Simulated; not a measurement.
**C₃H₂F₄: inputs that go wrong**

Aim: try 3 inputs for C₃H₂F₄ as typed, read how each ends, and find what has to change.

The runs use an electronic-structure code, Gaussian basis; the settings change from run to run.

### 1 The geometry

The structure was relaxed beforehand with PBE0-D4 in a triple-zeta def2 set.

SMILES `FC1(F)CC1(F)F`, 9 atoms, charge 0, spin multiplicity 1.

Atoms are counted from 1 here; the program's logs count them from 0.

Bond lengths: F1–C2 1.333 Å, C2–F3 1.333 Å, C2–C4 1.502 Å, C2–C5 1.481 Å, C4–C5 1.502 Å, C4–H8 1.083 Å, C4–H9 1.083 Å, C5–F6 1.333 Å, C5–F7 1.333 Å. Angles: F1–C2–F3 110.8°, F1–C2–C4 119.1°, F1–C2–C5 119.6°, F3–C2–C4 119.1°, F3–C2–C5 119.6°, C4–C2–C5 60.5°, C2–C4–C5 59.1°, C2–C4–H8 117.0°, C2–C4–H9 117.0°, C5–C4–H8 117.0°, C5–C4–H9 117.0°, H8–C4–H9 117.2°, C2–C5–C4 60.5°, C2–C5–F6 119.6°, C2–C5–F7 119.6°, C4–C5–F6 119.1°, C4–C5–F7 119.1°, F6–C5–F7 110.8°.

Coordinates:

```mol
C3H2F4
  3D, bonds by distance, orders not assigned

  9  9  0  0  0  0  0  0  0  0999 V2000
    1.6893   -0.9515    0.1891 F   0  0
    0.5878   -0.4747   -0.3904 C   0  0
    0.5438   -0.8164   -1.6780 F   0  0
   -0.6905   -0.4291    0.3970 C   0  0
    0.0410    0.8332    0.0397 C   0  0
    0.6558    1.5204    1.0020 F   0  0
   -0.4896    1.6556   -0.8651 F   0  0
   -1.6072   -0.6350   -0.1423 H   0  0
   -0.6421   -0.7489    1.4310 H   0  0
  1  2  8  0
  2  3  8  0
  2  4  8  0
  4  5  8  0
  5  6  8  0
  5  7  8  0
  4  8  8  0
  4  9  8  0
  2  5  8  0
M  END
```

### 2 Try 1

The input, in.yaml:

```yaml
crystal:
  periodic: [false, false, false]
  atoms:
    - {symbol: F, position_ang: [1.689268, -0.951499, 0.189067]}
    - {symbol: C, position_ang: [0.587785, -0.474749, -0.390446]}
    - {symbol: F, position_ang: [0.543849, -0.816366, -1.677987]}
    - {symbol: C, position_ang: [-0.690455, -0.429091, 0.397006]}
    - {symbol: C, position_ang: [0.040965, 0.833211, 0.039677]}
    - {symbol: F, position_ang: [0.655806, 1.520437, 1.002013]}
    - {symbol: F, position_ang: [-0.489569, 1.655624, -0.865064]}
    - {symbol: H, position_ang: [-1.607181, -0.635004, -0.142333]}
    - {symbol: H, position_ang: [-0.642067, -0.748862, 1.430968]}
basis:
  gaussian: {orbitals: pcseg-2}
total_charge: 4
hamiltonian: {xc: {name: r2SCANh}}
scf: {lower_state_search: light}
output: {forces: true}
```

Started as:

```
dft run in.yaml --threads 4 --pin off --events-out ev --progress --plain --max-ram 10444MiB
```

Standard output, cut to the lines that bear on the results:

```text
Functional definition: r2SCANh
  name "r2SCANh"
  cite "Bursch, Neugebauer, Ehlert & Grimme, J. Chem. Phys. 156, 134105 (2022) doi:10.1063/5.0086040"
  cite "Furness, Kaplan, Ning, Perdew & Sun, J. Phys. Chem. Lett. 11, 8208 (2020) doi:10.1021/acs.jpclett.0c02405"
  cite "Furness, Kaplan, Ning, Perdew & Sun, J. Phys. Chem. Lett. 11, 9248 (2020) doi:10.1021/acs.jpclett.0c03077"
  parent r2scan
[...]
1204 factors; their error is unknown
[...]
mean field -13916.83098227 eV, -511.4341054317 hartree, gradient 3.4e-5 eV, S^2 0.000000; 0 other end points of the search recorded, 0 dependent functions left out
[...]
reference -13916.83098829 eV, -511.4341056526 hartree; 26, 26 occupied and 212, 212 virtual orbitals, 1204 factors
Total energy: -13916.83098829 eV, -511.4341056526 hartree
Atom 0 at     1.689268    -0.951499     0.189067 Å, force    -3.283795     1.605326    -0.331734 eV/Å
Atom 1 at     0.587785    -0.474749    -0.390446 Å, force    11.341926    -9.127352    -7.618615 eV/Å
Atom 2 at     0.543849    -0.816366    -1.677987 Å, force    -1.096811     1.347268     3.232877 eV/Å
Atom 3 at    -0.690455    -0.429091     0.397006 Å, force    -5.375390    -3.254198     3.061893 eV/Å
Atom 4 at     0.040965     0.833211     0.039677 Å, force     0.670157    16.399382     0.776260 eV/Å
Atom 5 at     0.655806     1.520437     1.002013 Å, force    -1.413920    -2.867210    -1.802736 eV/Å
Atom 6 at    -0.489569     1.655624    -0.865064 Å, force     0.772902    -3.125436     1.761973 eV/Å
Atom 7 at    -1.607181    -0.635004    -0.142333 Å, force    -2.228538    -0.321187    -1.856330 eV/Å
Atom 8 at    -0.642067    -0.748862     1.430968 Å, force     0.613468    -0.656593     2.776411 eV/Å
Dipole moment:    -1.044957    -0.632612     0.595240 e Å
```

It took 7 s on 4 threads of Arm Neoverse V1, shared host; peak memory 0.66 GiB.

Diagnosis: It ended without an error, which proves nothing about the input. The charge is far from anything that the molecule holds. It asks for charge +4; the species has 0. Its energy belongs to another ion. Fix: type the charge that the molecule really has.

### 3 Try 2

The input, in.yaml:

```yaml
crystal:
  periodic: [false, false, false]
  atoms:
    - {symbol: F, position_ang: [1.689268, -0.951499, 0.189067]}
    - {symbol: C, position_ang: [0.587785, -0.474749, -0.390446]}
    - {symbol: F, position_ang: [0.543849, -0.816366, -1.677987]}
    - {symbol: C, position_ang: [-0.690455, -0.429091, 0.397006]}
    - {symbol: C, position_ang: [0.040965, 0.833211, 0.039677]}
    - {symbol: F, position_ang: [0.655806, 1.520437, 1.002013]}
    - {symbol: F, position_ang: [-0.489569, 1.655624, -0.865064]}
    - {symbol: H, position_ang: [-1.607181, -0.635004, -0.142333]}
    - {symbol: H, position_ang: [-0.642067, -0.748862, 1.430968]}
basis:
  gaussian: {orbitals: cc-pVTZ-rifit}
hamiltonian: {xc: {name: wB97}}
```

Same command.

Standard output, cut to the lines that bear on the results:

```text
Functional definition: wB97
  name "wB97"
  cite "Chai & Head-Gordon, J. Chem. Phys. 128, 084106 (2008) doi:10.1063/1.2834918"
  cite "Becke, J. Chem. Phys. 107, 8554 (1997) doi:10.1063/1.475007"
[...]
  # The coefficients of nought are those of the uniform gas.
[...]
      + integral(e_c_pw_opposite_spin*poly(b97_u_opposite, 1, cos1, cos2, cos3, cos4))
1664 factors; their error is unknown
357 factors; integrals over basis functions are off by at most 8.6e-6 eV
[...]
a density is far from that of the atoms, so the factors are made again for it
3823 factors; integrals over basis functions are off by at most 7.4e-4 eV
357 factors; integrals over basis functions are off by at most 8.6e-6 eV
mean field -13975.70501691 eV, -513.5976862984 hartree, gradient 1.8e-5 eV, S^2 0.000000; 0 other end points of the search recorded, 0 dependent functions left out
reference -13975.70501404 eV, -513.5976861930 hartree; 28, 28 occupied and 599, 599 virtual orbitals, 3823 factors
Total energy: -13975.70501404 eV, -513.5976861930 hartree
```

It took 53 s on 4 threads of Arm Neoverse V1, shared host; peak memory 5.5 GiB.

Diagnosis: It ended without an error, which proves nothing about the input. The set cc-pVTZ-rifit is made for fitting, not for orbitals. Its energy is that of an unsuitable basis. Cure: name an orbital basis such as cc-pVTZ, and keep the fitting set for the fitting key.

### 4 Try 3

The input, in.yaml:

```yaml
crystal:
  periodic: [false, false, false]
  atoms:
    - {symbol: F, position_ang: [1.689268, -0.951499, 0.189067]}
    - {symbol: C, position_ang: [0.587785, -0.474749, -0.390446]}
    - {symbol: F, position_ang: [0.543849, -0.816366, -1.677987]}
    - {symbol: C, position_ang: [-0.690455, -0.429091, 0.397006]}
    - {symbol: C, position_ang: [0.040965, 0.833211, 0.039677]}
    - {symbol: F, position_ang: [0.655806, 1.520437, 1.002013]}
    - {symbol: F, position_ang: [-0.489569, 1.655624, -0.865064]}
    - {symbol: H, position_ang: [-1.607181, -0.635004, -0.142333]}
    - {symbol: H, position_ang: [-0.642067, -0.748862, 1.430968]}
basis:
  gaussian: {orbitals: ANO-RCC-VTZP}
hamiltonian: {xc: {name: PBE1PBE}}
accuracy: high
```

Launched as before.

Standard output:

```text
Error: YAML parse error: error: line 15 column 19: hamiltonian.xc: no functional is named "PBE1PBE"; the names, which are not case-sensitive, are SVWN5, SPW92, PBE, PBE0, PBEsol, revPBE, revPBE0, RPBE, rPW86-PBE, HSE06, wPBEh, LC-wPBE, HISS, HF, BLYP, B3LYP, B3LYP5, BHLYP, CAM-B3LYP, r2SCAN, r2SCANh, r2SCAN0, r2SCAN50, B97, wB97, wB97X, wB97X-V, B97M-V, wB97M-V, B2PLYP, B2GP-PLYP, PBE0-DH, PBE-QIDH
  --> <input>:15:19
   |
13 | basis:
14 |   gaussian: {orbitals: ANO-RCC-VTZP}
15 | hamiltonian: {xc: {name: PBE1PBE}}
   |                   ^ hamiltonian.xc: no functional is named "PBE1PBE"; the names, which are not case-sensitive, are SVWN5, SPW92, PBE, PBE0, PBEsol, revPBE, revPBE0, RPBE, rPW86-PBE, HSE06, wPBEh, LC-wPBE, HISS, HF, BLYP, B3LYP, B3LYP5, BHLYP, CAM-B3LYP, r2SCAN, r2SCANh, r2SCAN0, r2SCAN50, B97, wB97, wB97X, wB97X-V, B97M-V, wB97M-V, B2PLYP, B2GP-PLYP, PBE0-DH, PBE-QIDH
16 | accuracy: high
   |
```

Wall time 0.05 s (4 threads of Arm Neoverse V1, shared host).

Diagnosis: The program refused the input. The method's name isn't one that the program takes here. To mend it, name a functional that the program knows.

### 5 How the tries ended

| try | level | ended | cause | time |
| --- | --- | --- | --- | --- |
| 1 | r2SCANh/pcseg-2 | converged | the charge is far from anything that the molecule holds | 7 s |
| 2 | wB97/cc-pVTZ-rifit | converged | the set cc-pVTZ-rifit is made for fitting, not for orbitals | 53 s |
| 3 | PBE1PBE/ANO-RCC-VTZP | refused | the method's name isn't one that the program takes here | 0.05 s |

In words: 2 converged, 1 refused. A refusal costs next to no computing time. The dangerous case is the input that converges on a wrong geometry, charge, spin, basis or grid: often only a look at the input shows it.
